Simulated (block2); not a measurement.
# GeH2 (SMILES [H][Ge][H]) at DMRG/STO-6G, part 2 of 2

block2 0.5.4.

**3. The doublet anion: a single-point energy at DMRG/STO-6G**

job.py reads:

```python
import numpy as np
from pyscf import cc, dft, gto, lo, mcscf, mp, scf
from pyblock2._pyscf.ao2mo import integrals as itg
from pyblock2.driver.core import DMRGDriver, SymmetryTypes

mol = gto.M(atom=[
    ("Ge", (0.004590, -0.009050, -0.781020)),
    ("H", (1.098840, -0.017820, 0.398440)),
    ("H", (-1.103430, 0.026870, 0.382580)),
], basis="sto-6g", charge=-1, spin=1, verbose=4, max_memory=2000)
print("basis functions = %d" % (mol.nao))
mf = scf.ROHF(mol)
mf.conv_tol = 1e-10
mf.max_cycle = 200
mf.kernel()
if not mf.converged:
    mf = mf.newton().run(mf.mo_coeff, mf.mo_occ)
print("reference energy = %.10f" % (mf.e_tot))
ref = scf.UHF(mol).run(mf.make_rdm1(), conv_tol=1e-10)
pt = mp.MP2(ref, frozen=9).run()
mycc = cc.CCSD(ref, frozen=9)
mycc.max_cycle = 150
mycc.kernel()
print("E(MP2) = %.10f" % (pt.e_tot))
if mycc.converged:
    print(f"CCSD total energy = {mycc.e_tot:.10f}")
    print("E(CCSD(T)) = %.10f" % (mycc.e_tot + mycc.ccsd_t()))
ks = dft.UKS(mol, xc="r2scan").set(conv_tol=1e-9, verbose=3).run(mf.make_rdm1())
if ks.converged:
    print("E(r2SCAN) = %.8f" % (ks.e_tot))
ks = dft.UKS(mol, xc="m06l").set(conv_tol=1e-9, verbose=3).run(mf.make_rdm1())
if ks.converged:
    print(f"E(M06-L) = {ks.e_tot:.8f}")
ks = dft.UKS(mol, xc="camb3lyp").set(conv_tol=1e-9, verbose=3).run(mf.make_rdm1())
if ks.converged:
    print("E(CAM-B3LYP) = %.8f" % (ks.e_tot))
mo = mf.mo_coeff.copy()
for a, b in ((9, 17), (18, 20)):
    if b - a > 1:
        mo[:, a:b] = lo.PM(mol, mo[:, a:b]).kernel()
mf.mo_coeff = mo
ncas, n_elec, spin, ecore, h1e, g2e, orb_sym = itg.get_rhf_integrals(mf, ncore=9, ncas=11, pg_symm=False, g2e_symm=1)
dmrg = DMRGDriver(scratch="./tmp", symm_type=SymmetryTypes.SU2, stack_mem=1500 << 20, n_threads=1)
idx = dmrg.orbital_reordering(h1e, g2e, method="gaopt")
print("orbital order:", idx.tolist())
h1e = h1e[np.ix_(idx, idx)]
g2e = g2e[np.ix_(idx, idx, idx, idx)]
orb_sym = np.array(orb_sym)[idx]
dmrg.initialize_system(n_sites=ncas, n_elec=n_elec, spin=spin, orb_sym=orb_sym)
mpo = dmrg.get_qc_mpo(h1e=h1e, g2e=g2e, ecore=ecore, iprint=1)
occs = np.array([1.8] * 8 + [1.0] * 1 + [0.2] * 2)[idx]
psi = dmrg.get_random_mps(tag="GS", bond_dim=50, nroots=1, occs=occs)
bond_dims = [50] * 3 + [100] * 4
noises = [0.0001] * 3 + [1e-05] * 4 + [0]
thrds = [1e-09] * 7
e = dmrg.dmrg(mpo, psi, n_sweeps=13, tol=1e-06, bond_dims=bond_dims, noises=noises, thrds=thrds, iprint=1)
ms, dws, es = dmrg.get_dmrg_results()
print("max discarded weight = %.3e" % (dws[-1]))
print(f"final energy = {e:.10f}")
dm1 = dmrg.get_1pdm(psi)
print("NOONs =", np.round(np.linalg.eigvalsh(dm1)[::-1], 5).tolist())
c_act = mf.mo_coeff[:, 9:20][:, idx]
dm_ao = c_act @ dm1 @ c_act.T + 2 * mf.mo_coeff[:, :9] @ mf.mo_coeff[:, :9].T
print("dipole / D =", np.round(scf.hf.dip_moment(mol, dm_ao, verbose=0), 4).tolist())
print(f"max block entropy = {max(dmrg.get_bipartite_entanglement(psi)):.4f}")
csf, coef = dmrg.get_csf_coefficients(psi, cutoff=0.1, iprint=1)
print("c0^2 = %.4f" % (np.max(np.abs(coef)) ** 2))
ci = mcscf.CASCI(mf, 11, (9, 8))
ci.fix_spin_(ss=0.75)
ci.fcisolver.conv_tol = 1e-10
ci.fcisolver.max_cycle = 200
ci.kernel()
print("FCI energy = %.10f" % (ci.e_tot))
```

Run with:

```sh
$ python job.py
```

Output:

```text
[INPUT] verbose = 4
[INPUT] num. atoms = 3
[INPUT] num. electrons = 35
[INPUT] charge = -1
[INPUT] spin (= nelec alpha-beta = 2S) = 1
[INPUT] symmetry False subgroup None
[INPUT] Mole.unit = angstrom
[INPUT] Symbol           X                Y                Z      unit          X                Y                Z       unit  Magmom
[INPUT]  1 Ge     0.004590000000  -0.009050000000  -0.781020000000 AA    0.008673842912  -0.017102021427  -1.475913897808 Bohr   0.0
[INPUT]  2 H      1.098840000000  -0.017820000000   0.398440000000 AA    2.076506654717  -0.033674919540   0.752942477072 Bohr   0.0
[INPUT]  3 H     -1.103430000000   0.026870000000   0.382580000000 AA   -2.085180497629   0.050776940967   0.722971420736 Bohr   0.0

nuclear repulsion = 21.3015695193692
number of shells = 10
number of NR pGTOs = 120
number of NR cGTOs = 20
basis = sto-6g
ecp = {}
CPU time:         0.54
basis functions = 20

******** <class 'pyscf.scf.rohf.ROHF'> ********
method = ROHF
initial guess = minao
damping factor = 0
level_shift factor = 0
DIIS = <class 'pyscf.scf.diis.CDIIS'>
diis_start_cycle = 1
diis_space = 8
diis_damp = 0
SCF conv_tol = 1e-10
SCF conv_tol_grad = None
SCF max_cycles = 200
direct_scf = True
direct_scf_tol = 1e-13
chkfile to save SCF result = tmpvd0cc83m
max_memory 2000 MB (current use 108 MB)
num. doubly occ = 17  num. singly occ = 1
Set gradient conv threshold to 1e-05
init E= -2062.8009119142
[... the frontier-level lines of each cycle are left out ...]
cycle= 1 E= -2065.12032806238  delta_E= -2.32  |g|= 0.379  |ddm|= 1.46
cycle= 2 E= -2065.18334716639  delta_E= -0.063  |g|= 0.0353  |ddm|= 0.478
cycle= 3 E= -2065.18420347447  delta_E= -0.000856  |g|= 0.012  |ddm|= 0.0621
cycle= 4 E= -2065.18433054464  delta_E= -0.000127  |g|= 0.00239  |ddm|= 0.0296
cycle= 5 E= -2065.18433628794  delta_E= -5.74e-06  |g|= 0.000323  |ddm|= 0.00627
cycle= 6 E= -2065.18433641611  delta_E= -1.28e-07  |g|= 7.37e-05  |ddm|= 0.000912
cycle= 7 E= -2065.18433642562  delta_E= -9.51e-09  |g|= 1.43e-05  |ddm|= 0.000248
cycle= 8 E= -2065.18433642632  delta_E= -6.98e-10  |g|= 4.29e-06  |ddm|= 6.28e-05
cycle= 9 E= -2065.18433642639  delta_E= -7.32e-11  |g|= 9.44e-07  |ddm|= 2.41e-05
Extra cycle  E= -2065.1843364264  delta_E= -3.64e-12  |g|= 4.63e-07  |ddm|= 2.18e-06
converged SCF energy = -2065.1843364264
reference energy = -2065.1843364264

******** <class 'pyscf.scf.uhf.UHF'> ********
method = UHF
initial guess = minao
damping factor = 0
level_shift factor = 0
DIIS = <class 'pyscf.scf.diis.CDIIS'>
diis_start_cycle = 1
diis_space = 8
diis_damp = 0
SCF conv_tol = 1e-10
SCF conv_tol_grad = None
SCF max_cycles = 50
direct_scf = True
direct_scf_tol = 1e-13
chkfile to save SCF result = tmpl10q662i
max_memory 2000 MB (current use 113 MB)
number electrons alpha = 18  beta = 17
Set gradient conv threshold to 1e-05
init E= -2065.1843364264
cycle= 1 E= -2065.18543022509  delta_E= -0.00109  |g|= 0.0131  |ddm|= 0.0612
cycle= 2 E= -2065.18569336975  delta_E= -0.000263  |g|= 0.00742  |ddm|= 0.0263
cycle= 3 E= -2065.18584317705  delta_E= -0.00015  |g|= 0.00283  |ddm|= 0.0289
cycle= 4 E= -2065.18587592858  delta_E= -3.28e-05  |g|= 0.00026  |ddm|= 0.0226
cycle= 5 E= -2065.18587607355  delta_E= -1.45e-07  |g|= 4.36e-05  |ddm|= 0.00127
cycle= 6 E= -2065.18587607754  delta_E= -3.99e-09  |g|= 1.63e-05  |ddm|= 0.000149
cycle= 7 E= -2065.18587607819  delta_E= -6.46e-10  |g|= 1.88e-06  |ddm|= 7.43e-05
cycle= 8 E= -2065.1858760782  delta_E= -9.55e-12  |g|= 4.94e-07  |ddm|= 7.89e-06
Extra cycle  E= -2065.1858760782  delta_E= 1.36e-12  |g|= 3.37e-07  |ddm|= 1.35e-06
converged SCF energy = -2065.1858760782  <S^2> = 0.75741574  2S+1 = 2.007402

******** <class 'pyscf.mp.ump2.UMP2'> ********
nocc = (np.int64(9), np.int64(8)), nmo = (11, 11)
frozen orbitals 9
max_memory 2000 MB (current use 122 MB)
E(UMP2) = -2065.21199362219  E_corr = -0.0261175439889719
E(SCS-UMP2) = -2065.2169962039  E_corr = -0.0311201256975745
E_corr(same-spin) = -0.000254915872144366
E_corr(oppo-spin) = -0.0258626281168275

******** <class 'pyscf.cc.uccsd.UCCSD'> ********
CC2 = 0
CCSD nocc = (np.int64(9), np.int64(8)), nmo = (11, 11)
frozen orbitals 9
max_cycle = 150
direct = 0
conv_tol = 1e-07
conv_tol_normt = 1e-06
diis_space = 6
diis_start_cycle = 0
diis_start_energy_diff = 1e+09
max_memory 2000 MB (current use 122 MB)
Init t2, MP2 energy = -0.0261175440178402
Init E_corr(UCCSD) = -0.0261175440179957
cycle = 1  E_corr(UCCSD) = -0.0344397255705662  dE = -0.00832218155  norm(t1,t2) = 0.0443004
cycle = 2  E_corr(UCCSD) = -0.0375044081129572  dE = -0.00306468254  norm(t1,t2) = 0.0189682
cycle = 3  E_corr(UCCSD) = -0.0396365841173191  dE = -0.002132176  norm(t1,t2) = 0.00931484
cycle = 4  E_corr(UCCSD) = -0.0396727870949776  dE = -3.62029777e-05  norm(t1,t2) = 0.00268527
cycle = 5  E_corr(UCCSD) = -0.0396801142715469  dE = -7.32717657e-06  norm(t1,t2) = 0.000867896
cycle = 6  E_corr(UCCSD) = -0.0396960077758432  dE = -1.58935043e-05  norm(t1,t2) = 0.000351355
cycle = 7  E_corr(UCCSD) = -0.0396942569507643  dE = 1.75082508e-06  norm(t1,t2) = 8.10891e-05
cycle = 8  E_corr(UCCSD) = -0.0396951146806488  dE = -8.57729885e-07  norm(t1,t2) = 1.5055e-05
cycle = 9  E_corr(UCCSD) = -0.0396954042756567  dE = -2.89595008e-07  norm(t1,t2) = 6.97948e-06
cycle = 10  E_corr(UCCSD) = -0.0396952834760989  dE = 1.20799558e-07  norm(t1,t2) = 2.62586e-06
cycle = 11  E_corr(UCCSD) = -0.0396951920304905  dE = 9.14456084e-08  norm(t1,t2) = 7.77373e-07
UCCSD converged
E(UCCSD) = -2065.225571270229  E_corr = -0.03969519203049049
E(MP2) = -2065.2119936222
CCSD total energy = -2065.2255712702
UCCSD(T) correction = -9.34282987453587e-05
E(CCSD(T)) = -2065.2256646985
radial grids:
    Treutler-Ahlrichs [JCP 102, 346 (1995); DOI:10.1063/1.469408] (M4) radial grids

becke partition: Becke, JCP 88, 2547 (1988); DOI:10.1063/1.454033
pruning grids: <function nwchem_prune at 0xf091566c8180>
grids dens level: 3
symmetrized grids: False
atomic radii adjust function: <function treutler_atomic_radii_adjust at 0xf091566c8680>
tot grids = 40256
converged SCF energy = -2066.67243784212  <S^2> = 0.75326603  2S+1 = 2.0032634
E(r2SCAN) = -2066.67243784
radial grids:
    Treutler-Ahlrichs [JCP 102, 346 (1995); DOI:10.1063/1.469408] (M4) radial grids

becke partition: Becke, JCP 88, 2547 (1988); DOI:10.1063/1.454033
pruning grids: <function nwchem_prune at 0xf091566c8180>
grids dens level: 3
symmetrized grids: False
atomic radii adjust function: <function treutler_atomic_radii_adjust at 0xf091566c8680>
tot grids = 40256
converged SCF energy = -2066.75037804528  <S^2> = 0.75526264  2S+1 = 2.0052557
E(M06-L) = -2066.75037805
radial grids:
    Treutler-Ahlrichs [JCP 102, 346 (1995); DOI:10.1063/1.469408] (M4) radial grids

becke partition: Becke, JCP 88, 2547 (1988); DOI:10.1063/1.454033
pruning grids: <function nwchem_prune at 0xf091566c8180>
grids dens level: 3
symmetrized grids: False
atomic radii adjust function: <function treutler_atomic_radii_adjust at 0xf091566c8680>
tot grids = 40256
converged SCF energy = -2066.63705927627  <S^2> = 0.75170121  2S+1 = 2.0017005
E(CAM-B3LYP) = -2066.63705928

******** <class 'pyscf.lo.pipek.PipekMezey'> ********
conv_tol = 1e-06
conv_tol_grad = None
max_cycle = 100
max_stepsize = 0.05
max_iters = 20
kf_interval = 5
kf_trust_region = 5
ah_start_tol = 1000000000.0
ah_start_cycle = 1
ah_level_shift = 0
ah_conv_tol = 1e-12
ah_lindep = 1e-14
ah_max_cycle = 40
ah_trust_region = 3
init_guess = atomic
algorithm = ciah
pop_method = meta_lowdin
exponent = 2
Set conv_tol_grad to 0.000316228
Init f(x)= 7.0188418328752  |g|= 0.574034
macro= 1  f(x)= 7.0726089602145  delta_f= 0.0537671  |g|= 0.574034  2 KF 3 Hx
macro= 2  f(x)= 7.0758050688369  delta_f= 0.00319611  |g|= 0.00327429  2 KF 4 Hx
macro= 3  f(x)= 7.0758066177323  delta_f= 1.5489e-06  |g|= 0.000563955  2 KF 5 Hx
macro= 4  f(x)= 7.0758066177323  delta_f= 1.77636e-15  |g|= 2.50493e-06  1 KF 1 Hx
macro X = 4  f(x)= 7.0758066177323  |g|= 2.50493e-06  8 intor 7 KF 13 Hx

******** <class 'pyscf.lo.pipek.PipekMezey'> ********
conv_tol = 1e-06
conv_tol_grad = None
max_cycle = 100
max_stepsize = 0.05
max_iters = 20
kf_interval = 5
kf_trust_region = 5
ah_start_tol = 1000000000.0
ah_start_cycle = 1
ah_level_shift = 0
ah_conv_tol = 1e-12
ah_lindep = 1e-14
ah_max_cycle = 40
ah_trust_region = 3
init_guess = atomic
algorithm = ciah
pop_method = meta_lowdin
exponent = 2
Set conv_tol_grad to 0.000316228
Init f(x)= 0.94942244348884  |g|= 0.00648297
macro= 1  f(x)= 0.94940167279545  delta_f= -2.07707e-05  |g|= 0.00648297  1 KF 1 Hx
macro= 2  f(x)= 0.94940167279479  delta_f= -6.58251e-13  |g|= 1.1537e-06  1 KF 1 Hx
macro X = 2  f(x)= 0.94940167279479  |g|= 1.1537e-06  4 intor 2 KF 2 Hx
orbital order: [3, 4, 5, 1, 2, 8, 7, 9, 10, 0, 6]
integral symmetrize error =  0.0
integral cutoff error =  0.0
mpo terms =       8758

Build MPO | Nsites =    11 | Nterms =       8758 | Algorithm = FastBIP | Cutoff = 1.00e-20
 Site =     0 /    11 .. Mmpo =    14 DW = 0.00e+00 NNZ =       14 SPT = 0.0000 Tmvc = 0.001 T = 0.002
 Site =     1 /    11 .. Mmpo =    44 DW = 0.00e+00 NNZ =      192 SPT = 0.6883 Tmvc = 0.001 T = 0.003
 Site =     2 /    11 .. Mmpo =    66 DW = 0.00e+00 NNZ =      382 SPT = 0.8685 Tmvc = 0.001 T = 0.003
 Site =     3 /    11 .. Mmpo =    96 DW = 0.00e+00 NNZ =      643 SPT = 0.8985 Tmvc = 0.001 T = 0.003
 Site =     4 /    11 .. Mmpo =   134 DW = 0.00e+00 NNZ =      917 SPT = 0.9287 Tmvc = 0.001 T = 0.004
 Site =     5 /    11 .. Mmpo =   134 DW = 0.00e+00 NNZ =     4000 SPT = 0.7772 Tmvc = 0.001 T = 0.006
 Site =     6 /    11 .. Mmpo =    96 DW = 0.00e+00 NNZ =      926 SPT = 0.9280 Tmvc = 0.000 T = 0.002
 Site =     7 /    11 .. Mmpo =    66 DW = 0.00e+00 NNZ =      649 SPT = 0.8976 Tmvc = 0.000 T = 0.002
 Site =     8 /    11 .. Mmpo =    44 DW = 0.00e+00 NNZ =      389 SPT = 0.8660 Tmvc = 0.000 T = 0.001
 Site =     9 /    11 .. Mmpo =    14 DW = 0.00e+00 NNZ =      197 SPT = 0.6802 Tmvc = 0.000 T = 0.001
 Site =    10 /    11 .. Mmpo =     1 DW = 0.00e+00 NNZ =       14 SPT = 0.0000 Tmvc = 0.000 T = 0.000
Ttotal =      0.026 Tmvc-total = 0.006 MPO bond dimension =   134 MaxDW = 0.00e+00
NNZ =         8323 SIZE =        63424 SPT = 0.8688

Rank =     0 Ttotal =      0.026 MPO method = FastBipartite bond dimension =     134 NNZ =         8323 SIZE =        63424 SPT = 0.8688

Sweep =    0 | Direction =  forward | Bond dimension =   50 | Noise =  1.00e-04 | Dav threshold =  1.00e-09
Time elapsed =      0.298 | E =   -2065.2157859786 | DW = 9.27110e-09

Sweep =    1 | Direction = backward | Bond dimension =   50 | Noise =  1.00e-04 | Dav threshold =  1.00e-09
Time elapsed =      0.670 | E =   -2065.2253222627 | DE = -9.54e-03 | DW = 2.70816e-08

Sweep =    2 | Direction =  forward | Bond dimension =   50 | Noise =  1.00e-04 | Dav threshold =  1.00e-09
Time elapsed =      1.053 | E =   -2065.2256915009 | DE = -3.69e-04 | DW = 5.20011e-08

Sweep =    3 | Direction = backward | Bond dimension =  100 | Noise =  1.00e-05 | Dav threshold =  1.00e-09
Time elapsed =      1.631 | E =   -2065.2256916230 | DE = -1.22e-07 | DW = 2.51780e-10

Sweep =    4 | Direction =  forward | Bond dimension =  100 | Noise =  1.00e-05 | Dav threshold =  1.00e-09
Time elapsed =      2.372 | E =   -2065.2256916237 | DE = -6.61e-10 | DW = 3.29489e-11

Sweep =    5 | Direction = backward | Bond dimension =  100 | Noise =  1.00e-05 | Dav threshold =  1.00e-09
Time elapsed =      3.068 | E =   -2065.2256916236 | DE = 5.80e-11 | DW = 2.66465e-10

Sweep =    6 | Direction =  forward | Bond dimension =  100 | Noise =  1.00e-05 | Dav threshold =  1.00e-09
Time elapsed =      3.799 | E =   -2065.2256916237 | DE = -5.75e-11 | DW = 3.29247e-11

Sweep =    7 | Direction = backward | Bond dimension =  100 | Noise =  0.00e+00 | Dav threshold =  1.00e-07
Time elapsed =      4.418 | E =   -2065.2256916236 | DE = 5.76e-11 | DW = 4.61542e-19

max discarded weight = 4.615e-19
final energy = -2065.2256916236
NOONs = [1.99995, 1.99993, 1.99993, 1.99976, 1.99921, 1.99185, 1.97099, 1.96679, 1.00008, 0.04053, 0.03098]
dipole / D = [-0.0208, 0.0346, 2.9825]
max block entropy = 0.1856
DTRIE T =      0.001
Number of CSF =          1 (cutoff =       0.1)
Sum of weights of included CSF =    0.961058146572237

CSF          0 22222-20022  =    0.980335731559468
c0^2 = 0.9611

******** <class 'pyscf.mcscf.casci.CASCI'> ********
CAS (9e+8e, 11o), ncore = 9, nvir = 0
natorb = False
canonicalization = True
sorting_mo_energy = False
max_memory 2000 MB (current use 302 MB)
******** <class 'pyscf.fci.addons.SpinPenaltyFCISolver'> ********
max. cycles = 200
conv_tol = 1e-10
davidson only = True
linear dependence = 1e-12
level shift = 0.001
max iter space = 12
max_memory 2000 MB
nroots = 1
pspace_size = 400
spin = None
Density matrix diagonal elements [1.97097605 1.99909514 1.99948112 1.99993245 1.9999433  1.99967987
 1.97085549 1.98771961 1.00007898 0.04101702 0.03122095]
CASCI converged
CASCI E = -2065.22569162389  E(CI) = -101.558103895888  S^2 = 0.7500000
FCI energy = -2065.2256916239
```

It took 20 s on 1 thread of Arm Neoverse V1, shared host; peak memory 0.28 GiB.

**4. What came out**

This closing draws on all 2 parts.

At DMRG/STO-6G, 9 core orbitals frozen:

| quantity | value |
| --- | --- |
| run 1, DMRG/STO-6G: total energy | -2065.39821 Eh |
| run 1, DMRG/STO-6G: dipole moment (of the density that the program reports) | 0.08 D |
| run 1, DMRG/STO-6G: T1 diagnostic of the CCSD step | 0.006 |
| doublet anion: total energy | -2065.22569 Eh |
| vertical electron affinity (to the doublet anion) | -4.695 eV |

**Reading.** The anion lies 4.69 eV (453 kJ/mol) above the neutral: the electron isn't bound at this level, and such a value depends on the basis. Without diffuse functions anions come out too high. In a minimal basis such a difference can be off by several eV, whatever the method.
